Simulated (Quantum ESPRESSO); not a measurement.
Wanted: the native input for a Quantum ESPRESSO 7.5 run.

- Task: real-space fields
- Functional: PW86PBE
- Dispersion: D2
- Potentials or basis: PseudoDojo 0.5 SR PBE stringent
- Cutoff: 1034 eV
- Density cutoff: 4136 eV
- k mesh: 10 × 10 × 10
- Occupations: cold, width 0.136 eV
- Spin: no spin polarisation
- Mixing beta: 0.5
- Most SCF iterations: 120
- SCF threshold: 4e-10 Ry

Crystal: BIr.

```xyz
2
Lattice="3.0468 0.0323 -0.0285 -1.4955 2.5953 0.0411 -0.0254 0.0275 2.7224" Properties=species:S:1:pos:R:3 pbc="T T T"
B     0.0110    1.7602    1.3837
Ir    1.5209    2.6496    2.7304
```

The cell comes from a database or a generator and needn't be the stable form of this composition.

One way to write it, as run:

pw.in

```
&CONTROL
  calculation = 'scf'
  prefix = 'pwscf'
  outdir = './tmp'
  pseudo_dir = './pseudo'
  tprnfor = .true.
  tstress = .true.
  disk_io = 'low'
/
&SYSTEM
  ibrav = 0
  nat = 2
  ntyp = 2
  ecutwfc = 76
  nbnd = 16
  input_dft = 'pw86pbe'
  occupations = 'smearing'
  smearing = 'mv'
  degauss = 0.00999582
  vdw_corr = 'grimme-d2'
/
&ELECTRONS
  conv_thr = 4d-10
  electron_maxstep = 120
  mixing_beta = 0.5
/
ATOMIC_SPECIES
B     10.8100 B.upf
Ir   192.2170 Ir.upf
CELL_PARAMETERS angstrom
   3.0468250900    0.0322590200   -0.0285472800
  -1.4954754100    2.5953485400    0.0410769200
  -0.0253648200    0.0274994600    2.7224450600
ATOMIC_POSITIONS crystal
B      0.3360213700    0.6687339100    0.5016793900
Ir     0.9973119600    0.9979327600    0.9983206100
K_POINTS automatic
10 10 10 0 0 0
```

pp_density.in

```
&INPUTPP
  prefix = 'pwscf'
  outdir = './tmp'
  filplot = 'density.dat'
  plot_num = 0
/
&PLOT
  nfile = 1
  filepp(1) = 'density.dat'
  iflag = 3
  output_format = 6
  fileout = 'density.cube'
/
```

pp_potential.in

```
&INPUTPP
  prefix = 'pwscf'
  outdir = './tmp'
  filplot = 'potential.dat'
  plot_num = 11
/
&PLOT
  nfile = 1
  filepp(1) = 'potential.dat'
  iflag = 3
  output_format = 6
  fileout = 'potential.cube'
/
```

pp_elf.in

```
&INPUTPP
  prefix = 'pwscf'
  outdir = './tmp'
  filplot = 'elf.dat'
  plot_num = 8
/
&PLOT
  nfile = 1
  filepp(1) = 'elf.dat'
  iflag = 3
  output_format = 6
  fileout = 'elf.cube'
/
```

pp_potential_ks.in

```
&INPUTPP
  prefix = 'pwscf'
  outdir = './tmp'
  filplot = 'potential_ks.dat'
  plot_num = 1
/
&PLOT
  nfile = 1
  filepp(1) = 'potential_ks.dat'
  iflag = 3
  output_format = 6
  fileout = 'potential_ks.cube'
/
```

Potentials or basis: PseudoDojo 0.5 SR PBE stringent.

Launch:

```sh
$ OMP_NUM_THREADS=1 pw.x -in pw.in > pw.out
$ OMP_NUM_THREADS=1 pp.x -in pp_density.in > pp_density.out
$ OMP_NUM_THREADS=1 pp.x -in pp_potential.in > pp_potential.out
$ OMP_NUM_THREADS=1 pp.x -in pp_elf.in > pp_elf.out
$ OMP_NUM_THREADS=1 pp.x -in pp_potential_ks.in > pp_potential_ks.out
```

Results of the run:

| Property | Result |
| --- | --- |
| Pressure | -12.0 GPa |
| Largest force | 0.083 eV/Å |
| Band gap on the k mesh | none (metal or under the smearing width) |

Caveat: D2 keeps the scale fitted for PBE; the potentials were made for another functional, which shifts forces and pressure; pairwise dispersion overbinds metals, which lowers pressure and volume.

It took 2.1 min on 1 thread of Intel(R) Xeon(R) Platinum 8488C (Sapphire Rapids), on a shared host, peak memory 0.25 GiB.
